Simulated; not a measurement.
# BeBH3 (singlet): one geometry, many settings at distance B1–Be2 = 6.501 Å

Aim: run BeBH3 (singlet) at one geometry under a spread of methods and options, and see what each costs and gives.

The runs use an electronic-structure code, Gaussian basis; the settings change from run to run.

18 further runs of the same task are left out: 4 for a mislabelled method, 10 that didn't finish, 4 set aside as unsound or not needed.

## Step 1: What is computed

The geometry derives from a PBE0/def2-TZVP stationary point (not a proven minimum). One bond is set to the value named and the two fragments are kept rigid.

5 atoms, charge 0, spin multiplicity 1.

Atoms are counted from 1 here; the program's logs count them from 0.

Bond lengths: B1–H3 1.202 Å, B1–H4 1.202 Å, Be2–H5 1.341 Å. Angles: H3–B1–H4 113.2°.

## Step 2: MP2 on UHF/6-31G*

File in.yaml:

```yaml
crystal:
  periodic: [false, false, false]
  atoms:
    - {symbol: B, position_ang: [0.000000, 0.000000, 2.603903]}
    - {symbol: Be, position_ang: [0.000000, 0.000000, -3.897097]}
    - {symbol: H, position_ang: [0.000000, 1.003181, 3.265759]}
    - {symbol: H, position_ang: [0.000000, -1.003180, 3.265759]}
    - {symbol: H, position_ang: [0.000000, 0.000000, -5.238326]}
basis:
  gaussian: {orbitals: "6-31G*"}
magnetization: {spin_polarized: true, initial_magnetization: 0}
correlation: {method: mp2, electrons: valence}
scf: {lower_state_search: off}
output: {forces: true}
```

Launch:

```
$ dft run in.yaml --threads 1 --pin off --events-out ev --progress --plain --max-ram 2393MiB
```

Standard output:

```text
Functional definition: HF
  name "HF"
  cite "Fock, Z. Phys. 61, 126 (1930) doi:10.1007/BF01340294"
  parent pbe
  exchange = exact_x
  correlation = 0
these checks for a lower state are left out or cut short: starts, cluster_reference, orbital_swaps, neighbouring_geometries, increment
374 factors; integrals over basis functions are off by at most 6.5e-4 eV
mean field evaluation 1: about -1103.5021 eV, gradient 1.1e1 eV
mean field evaluation 2: about -1103.5021 eV, gradient 1.1e1 eV
mean field evaluation 4: about -1102.9934 eV, gradient 1.3e1 eV
mean field evaluation 8: about -1106.2153 eV, gradient 1.1e1 eV
mean field evaluation 16: about -1108.2151 eV, gradient 1.6e-6 eV
mean field evaluation 32: about -1112.7729 eV, gradient 6.3e-4 eV
mean field -1112.77288510 eV, -40.8936492629 hartree, gradient 4.6e-6 eV, S^2 1.003665; 2 other end points of the search recorded, 0 dependent functions left out
1 core orbitals not correlated: weight in the atoms' cores, before any rotation towards them, 1.000 or more for the frozen orbitals, at most 0.000 for the correlated occupied ones
reference -1112.77288510 eV, -40.8936492629 hartree; 5, 5 occupied and 30, 30 virtual orbitals, 374 factors
second order -2.13635503 eV of doubles, -0.00000000 eV of singles
the calculation of the forces begins
Total energy: -1114.90924013 eV, -40.9721588622 hartree
Atom 0 at     0.000000     0.000000     2.603903 Å, force     0.000000     0.000000     1.244129 eV/Å
Atom 1 at     0.000000     0.000000    -3.897097 Å, force    -0.000000     0.000000     0.102003 eV/Å
Atom 2 at     0.000000     1.003181     3.265759 Å, force    -0.000000     0.212368    -0.622104 eV/Å
Atom 3 at     0.000000    -1.003180     3.265759 Å, force    -0.000000    -0.212368    -0.622104 eV/Å
Atom 4 at     0.000000     0.000000    -5.238326 Å, force     0.000000    -0.000000    -0.101924 eV/Å
Dipole moment:     0.000000     0.000000     0.084234 e Å
Checks for a lower state left out: starts, cluster_reference, orbital_swaps, neighbouring_geometries, increment
```

It took 0.3 s on 1 thread of Arm Neoverse V1, shared host.

From the report: ⟨S²⟩ of the determinant 1.004 (pure singlet: 0.00). The determinant is far from a pure spin state, so its energy mixes those of several spin states (harmless only where they are near-degenerate, as at dissociation).

## Step 3: CCSD(T) on UHF/def2-SVP

Changes to in.yaml since step 2:

```diff
@@ -9,6 +9,4 @@
 basis:
-  gaussian: {orbitals: "6-31G*"}
+  gaussian: {orbitals: def2-SVP}
 magnetization: {spin_polarized: true, initial_magnetization: 0}
-correlation: {method: mp2, electrons: valence}
-scf: {lower_state_search: off}
-output: {forces: true}
+correlation: {method: ccsd_t, electrons: valence}
```

The command is unchanged.

Standard output:

```text
Functional definition: HF
  name "HF"
  cite "Fock, Z. Phys. 61, 126 (1930) doi:10.1007/BF01340294"
  parent pbe
  exchange = exact_x
  correlation = 0
429 factors; integrals over basis functions are off by at most 8.8e-4 eV
mean field evaluation 1: about -1103.1260 eV, gradient 1.1e1 eV
mean field evaluation 2: about -1103.1336 eV, gradient 1.1e1 eV
mean field evaluation 4: about -1104.5970 eV, gradient 1.2e1 eV
mean field evaluation 8: about -1107.7923 eV, gradient 4.6e-1 eV
mean field evaluation 16: about -1107.7880 eV, gradient 9.9e-7 eV
mean field evaluation 32: about -1107.5266 eV, gradient 3.5e0 eV
mean field evaluation 64: about -1109.9902 eV, gradient 1.4e0 eV
mean field evaluation 96: about -1111.9047 eV, gradient 5.1e-4 eV
mean field evaluation 128: about -1110.0239 eV, gradient 4.9e-3 eV
mean field evaluation 160: about -1109.3079 eV, gradient 3.3e-4 eV
mean field evaluation 192: about -1109.3079 eV, gradient 6.3e-4 eV
mean field evaluation 224: about -1109.3086 eV, gradient 8.0e-2 eV
mean field evaluation 256: about -1107.3834 eV, gradient 1.3e-2 eV
mean field evaluation 288: about -1106.2780 eV, gradient 4.8e-1 eV
mean field evaluation 320: about -1105.7444 eV, gradient 2.7e-4 eV
mean field evaluation 352: about -1104.8771 eV, gradient 1.2e-2 eV
mean field evaluation 384: about -1104.9202 eV, gradient 6.7e-4 eV
mean field evaluation 416: about -1104.3532 eV, gradient 1.2e-2 eV
mean field evaluation 448: about -1104.8634 eV, gradient 7.4e-1 eV
mean field -1111.90474484 eV, -40.8617456969 hartree, gradient 5.1e-7 eV, S^2 1.003523; 9 other end points of the search recorded, 0 dependent functions left out
determinant -1111.90474484 eV, -40.8617456969 hartree, with singles and doubles -1115.12949397 eV, -40.9802530413 hartree
determinant -1110.02391823 eV, -40.7926265937 hartree, with singles and doubles -1113.40243619 eV, -40.9167848387 hartree
determinant -1109.30890922 eV, -40.7663504972 hartree, with singles and doubles -1112.54031095 eV, -40.8851023203 hartree
determinant -1109.30787281 eV, -40.7663124100 hartree, with singles and doubles -1112.53928481 eV, -40.8850646104 hartree
determinant -1107.78799552 eV, -40.7104579497 hartree, with singles and doubles -1113.96815368 eV, -40.9375745731 hartree
1 core orbitals not correlated: weight in the atoms' cores, before any rotation towards them, 1.000 or more for the frozen orbitals, at most 0.000 for the correlated occupied ones
reference -1111.90474484 eV, -40.8617456969 hartree; 5, 5 occupied and 32, 32 virtual orbitals, 429 factors
second order -2.45668693 eV of doubles, -0.00000000 eV of singles
cycle   1  -3.22498862 eV  change   -2.4e-4 eV  update   3.0e-4
cycle   2  -3.22515528 eV  change   -1.7e-4 eV  update   1.9e-4
cycle   3  -3.22514545 eV  change    9.8e-6 eV  update   5.8e-5
cycle   4  -3.22511707 eV  change    2.8e-5 eV  update   2.7e-5
cycle   5  -3.22513186 eV  change   -1.5e-5 eV  update   1.4e-5
cycle   6  -3.22514848 eV  change   -1.7e-5 eV  update   1.1e-5
cycle   7  -3.22515485 eV  change   -6.4e-6 eV  update   1.0e-5
perturbative correction -0.04015599 eV, -0.0014757053 hartree
Total energy: -1115.17005568 eV, -40.9817436567 hartree
```

It took 2.1 s on 1 thread of Arm Neoverse V1, shared host.

From the report: ⟨S²⟩ of the determinant 1.004 (pure singlet: 0.00); correlation -3.2653 eV; T1 0.009; largest double amplitude 0.05. The determinant is far from a pure spin state, so its energy mixes those of several spin states (harmless only where they are near-degenerate, as at dissociation).

## Step 4: CCSDT(Q)/6-31G*

Changes to in.yaml since step 3:

```diff
@@ -9,4 +9,7 @@
 basis:
-  gaussian: {orbitals: def2-SVP}
-magnetization: {spin_polarized: true, initial_magnetization: 0}
-correlation: {method: ccsd_t, electrons: valence}
+  gaussian: {orbitals: "6-31G*"}
+magnetization: {spin_polarized: false}
+hamiltonian: {xc: {name: PBE}}
+correlation: {method: ccsdt_q, electrons: outside_noble_gas}
+accuracy: high
+scf: {lower_state_search: light}
```

Same command.

Standard output:

```text
Functional definition: PBE
  name "PBE"
  cite "Perdew, Burke & Ernzerhof, Phys. Rev. Lett. 77, 3865 (1996) doi:10.1103/PhysRevLett.77.3865"
  parent pbe
  parameter kappa = 0.804
  parameter beta = 0.06672455060314922
  exchange = pbe_x(kappa = kappa, mu = beta*pi^2/3)
  correlation = pbe_c(beta = beta)
635 factors; integrals over basis functions are off by at most 3.9e-8 eV
mean field evaluation 1: about -1107.3596 eV, gradient 2.8e1 eV
mean field evaluation 2: about -1107.3502 eV, gradient 2.8e1 eV
mean field evaluation 4: about -1105.0701 eV, gradient 3.2e1 eV
mean field evaluation 8: about -1109.3511 eV, gradient 1.9e1 eV
mean field evaluation 16: about -1116.5965 eV, gradient 4.8e-4 eV
mean field evaluation 32: about -1116.5649 eV, gradient 2.2e0 eV
mean field evaluation 64: about -1090.0462 eV, gradient 1.8e1 eV
mean field -1116.67743369 eV, -41.0371387768 hartree, gradient 2.2e-8 eV, S^2 0.000000; 3 other end points of the search recorded, 0 dependent functions left out; unrestricted orbitals would lower it
unrestricted determinant -1112.77289418 eV, -40.8936495967 hartree, S^2 1.0037
2 core orbitals not correlated: weight in the atoms' cores, before any rotation towards them, 1.000 or more for the frozen orbitals, at most 0.000 for the correlated occupied ones
reference -1107.82411629 eV, -40.7117853636 hartree; 4, 4 occupied and 30, 30 virtual orbitals, 635 factors
second order -6.88173062 eV of doubles, -0.25677157 eV of singles
cycle   1  -4.44062926 eV  change    -1.3e0 eV  update   1.6e-1
cycle   2  -5.25003860 eV  change   -8.1e-1 eV  update   1.3e-1
cycle   3  -5.81097644 eV  change   -5.6e-1 eV  update   1.1e-1
cycle   4  -6.22869249 eV  change   -4.2e-1 eV  update   9.5e-2
cycle   5  -6.54975350 eV  change   -3.2e-1 eV  update   7.9e-2
cycle   6  -6.79925767 eV  change   -2.5e-1 eV  update   6.5e-2
cycle   7  -6.99342064 eV  change   -1.9e-1 eV  update   5.2e-2
cycle   8  -7.71267589 eV  change   -7.2e-1 eV  update   4.2e-2
cycle   9  -7.51011053 eV  change    2.0e-1 eV  update   6.4e-3
cycle  10  -7.57486930 eV  change   -6.5e-2 eV  update   9.4e-3
cycle  11  -7.67737882 eV  change   -1.0e-1 eV  update   4.9e-3
cycle  12  -7.65893621 eV  change    1.8e-2 eV  update   2.6e-3
cycle  13  -7.64354800 eV  change    1.5e-2 eV  update   1.2e-3
cycle  14  -7.64268266 eV  change    8.7e-4 eV  update   1.5e-4
cycle  15  -7.64327363 eV  change   -5.9e-4 eV  update   1.1e-4
cycle  16  -7.64418454 eV  change   -9.1e-4 eV  update   5.0e-5
cycle  17  -7.64380002 eV  change    3.8e-4 eV  update   3.2e-5
cycle  18  -7.64378106 eV  change    1.9e-5 eV  update   6.6e-6
cycle  19  -7.64378024 eV  change    8.2e-7 eV  update   3.3e-6
cycle  20  -7.64377886 eV  change    1.4e-6 eV  update   1.8e-6
cycle  21  -7.64377573 eV  change    3.1e-6 eV  update   1.1e-6
cycle  22  -7.64377545 eV  change    2.8e-7 eV  update   6.4e-7
cycle  23  -7.64377751 eV  change   -2.1e-6 eV  update   4.3e-7
cycle  24  -7.64377755 eV  change   -3.7e-8 eV  update   2.4e-7
cycle  25  -7.64377756 eV  change   -8.1e-9 eV  update   1.1e-7
cycle  26  -7.64377725 eV  change    3.0e-7 eV  update   9.8e-8
cycle  27  -7.64377681 eV  change    4.4e-7 eV  update   6.9e-8
cycle  28  -7.64377667 eV  change    1.4e-7 eV  update   2.6e-8
cycle  29  -7.64377667 eV  change   4.2e-10 eV  update   1.1e-8
cycle  30  -7.64377666 eV  change    6.0e-9 eV  update   4.3e-9
cycle  31  -7.64377665 eV  change    5.4e-9 eV  update   1.6e-9
cycle  32  -7.64377665 eV  change    2.4e-9 eV  update  8.0e-10
cycle  33  -7.64377665 eV  change  -1.3e-10 eV  update  3.8e-10
cycle  34  -7.64377665 eV  change  -3.9e-10 eV  update  1.7e-10
cycle  35  -7.64377665 eV  change  -3.1e-10 eV  update  7.4e-11
cycle  36  -7.64377665 eV  change  -1.1e-10 eV  update  3.4e-11
perturbative correction -0.02299024 eV, -0.0008448758 hartree
WARN: these amplitudes may be one of several solutions (largest doubles amplitude 0.98, level shift 10.61 eV)
Total energy: -1115.49088318 eV, -40.9935338502 hartree
```

It took 7 s on 1 thread of Arm Neoverse V1, shared host.

From the report: correlation -7.6668 eV; T1 0.028; largest double amplitude 0.98. The orbitals are Kohn-Sham ones, so correlation energy and T1 don't compare with those on Hartree-Fock orbitals. The report flags that the cluster equations may have other roots.

## Step 5: CCSDT on UHF/cc-pVDZ

Changes to in.yaml since step 4:

```diff
@@ -9,7 +9,6 @@
 basis:
-  gaussian: {orbitals: "6-31G*"}
-magnetization: {spin_polarized: false}
-hamiltonian: {xc: {name: PBE}}
-correlation: {method: ccsdt_q, electrons: outside_noble_gas}
-accuracy: high
-scf: {lower_state_search: light}
+  gaussian: {orbitals: cc-pVDZ}
+magnetization: {spin_polarized: true, initial_magnetization: 0}
+hamiltonian: {pseudopotentials: {relativity: scalar}}
+correlation: {method: ccsdt, electrons: valence}
+scf: {omitted_lower_state_checks: [cluster_reference]}
```

The command is unchanged.

Standard output:

```text
Functional definition: HF
  name "HF"
  cite "Fock, Z. Phys. 61, 126 (1930) doi:10.1007/BF01340294"
  parent pbe
  exchange = exact_x
  correlation = 0
these checks for a lower state are left out or cut short: cluster_reference
741 factors; integrals over basis functions are off by at most 2.2e-7 eV
mean field evaluation 1: about -1104.3081 eV, gradient 1.1e1 eV
mean field evaluation 2: about -1104.3140 eV, gradient 1.1e1 eV
mean field evaluation 4: about -1105.1732 eV, gradient 1.2e1 eV
mean field evaluation 8: about -1108.9622 eV, gradient 4.8e-1 eV
mean field evaluation 16: about -1109.6524 eV, gradient 4.3e0 eV
mean field evaluation 32: about -1110.5737 eV, gradient 1.1e1 eV
mean field evaluation 64: about -1111.4197 eV, gradient 1.2e0 eV
mean field -1113.16312671 eV, -40.9079903776 hartree, gradient 9.8e-6 eV, S^2 1.004313; 7 other end points of the search recorded, 0 dependent functions left out
1 core orbitals not correlated: weight in the atoms' cores, before any rotation towards them, 1.000 or more for the frozen orbitals, at most 0.000 for the correlated occupied ones
reference -1113.16312671 eV, -40.9079903776 hartree; 5, 5 occupied and 37, 37 virtual orbitals, 741 factors
second order -2.57708269 eV of doubles, -0.00000000 eV of singles
cycle   1  -3.16027574 eV  change   -5.8e-1 eV  update   5.8e-2
cycle   2  -3.43668460 eV  change   -2.8e-1 eV  update   2.5e-2
cycle   3  -3.46241057 eV  change   -2.6e-2 eV  update   9.7e-3
cycle   4  -3.46607487 eV  change   -3.7e-3 eV  update   3.5e-3
cycle   5  -3.46426422 eV  change    1.8e-3 eV  update   1.3e-3
cycle   6  -3.46465185 eV  change   -3.9e-4 eV  update   4.6e-4
cycle   7  -3.46485732 eV  change   -2.1e-4 eV  update   1.8e-4
cycle   8  -3.46475627 eV  change    1.0e-4 eV  update   7.1e-5
cycle   9  -3.46473866 eV  change    1.8e-5 eV  update   3.1e-5
cycle  10  -3.46475092 eV  change   -1.2e-5 eV  update   2.1e-5
cycle  11  -3.46475121 eV  change   -2.9e-7 eV  update   1.9e-5
cycle  12  -3.46475354 eV  change   -2.3e-6 eV  update   1.8e-5
cycle  13  -3.46475013 eV  change    3.4e-6 eV  update   1.7e-5
cycle  14  -3.46474781 eV  change    2.3e-6 eV  update   1.7e-5
cycle  15  -3.46474716 eV  change    6.5e-7 eV  update   1.6e-5
cycle  16  -3.46474769 eV  change   -5.4e-7 eV  update   1.6e-5
cycle  17  -3.46474991 eV  change   -2.2e-6 eV  update   1.6e-5
cycle  18  -3.46475290 eV  change   -3.0e-6 eV  update   1.6e-5
cycle  19  -3.46475048 eV  change    2.4e-6 eV  update   2.1e-5
cycle  20  -3.46474712 eV  change    3.4e-6 eV  update   5.1e-5
cycle  21  -3.46474812 eV  change   -1.0e-6 eV  update   1.2e-4
cycle  22  -3.46474979 eV  change   -1.7e-6 eV  update   1.8e-4
cycle  23  -3.46475097 eV  change   -1.2e-6 eV  update   1.7e-4
cycle  24  -3.46475143 eV  change   -4.6e-7 eV  update   1.4e-4
cycle  25  -3.46475174 eV  change   -3.1e-7 eV  update   2.2e-5
cycle  26  -3.46475178 eV  change   -3.8e-8 eV  update   2.8e-5
cycle  27  -3.46475183 eV  change   -5.3e-8 eV  update   1.7e-5
cycle  28  -3.46475188 eV  change   -5.5e-8 eV  update   8.3e-6
cycle  29  -3.46475186 eV  change    2.2e-8 eV  update   2.3e-6
cycle  30  -3.46475185 eV  change    1.4e-8 eV  update   1.9e-6
cycle  31  -3.46475185 eV  change    3.1e-9 eV  update   1.5e-6
cycle  32  -3.46475183 eV  change    1.1e-8 eV  update   1.1e-6
Total energy: -1116.62787855 eV, -41.0353176590 hartree
Relativity: scalar
Checks for a lower state left out: cluster_reference
```

Wall time 21 s (1 thread of Arm Neoverse V1, shared host).

From the report: ⟨S²⟩ of the determinant 1.004 (pure singlet: 0.00); correlation -3.4648 eV; T1 0.010; largest double amplitude 0.05. The determinant is far from a pure spin state, so its energy mixes those of several spin states (harmless only where they are near-degenerate, as at dissociation).

## Step 6: All runs side by side

 † marks a result that the program doubts.

```
                                level         correlated  functions  energy (eV)   time
                    MP2 on UHF/6-31G*            valence         36   -1114.9092  0.3 s
              CCSD(T) on UHF/def2-SVP            valence         38   -1115.1701  2.1 s
  CCSDT(Q)/6-31G* (on PBE orbitals) †  outside noble gas         36   -1115.4909    7 s
CCSDT on UHF/cc-pVDZ (relativity set)            valence         43   -1116.6279   21 s
```

## Step 7: Results

| quantity | value |
| --- | --- |
| runs | 4 |
| quickest | MP2 on UHF/6-31G*, 0.3 s |
| slowest | CCSDT on UHF/cc-pVDZ (relativity set), 21 s |

**Reading.** Total energies in different bases, with other cores or another treatment of relativity can't be set against each other. CCSDT on UHF/cc-pVDZ (relativity set) took 68 times as long as MP2 on UHF/6-31G*; the jobs differ in more than the method.
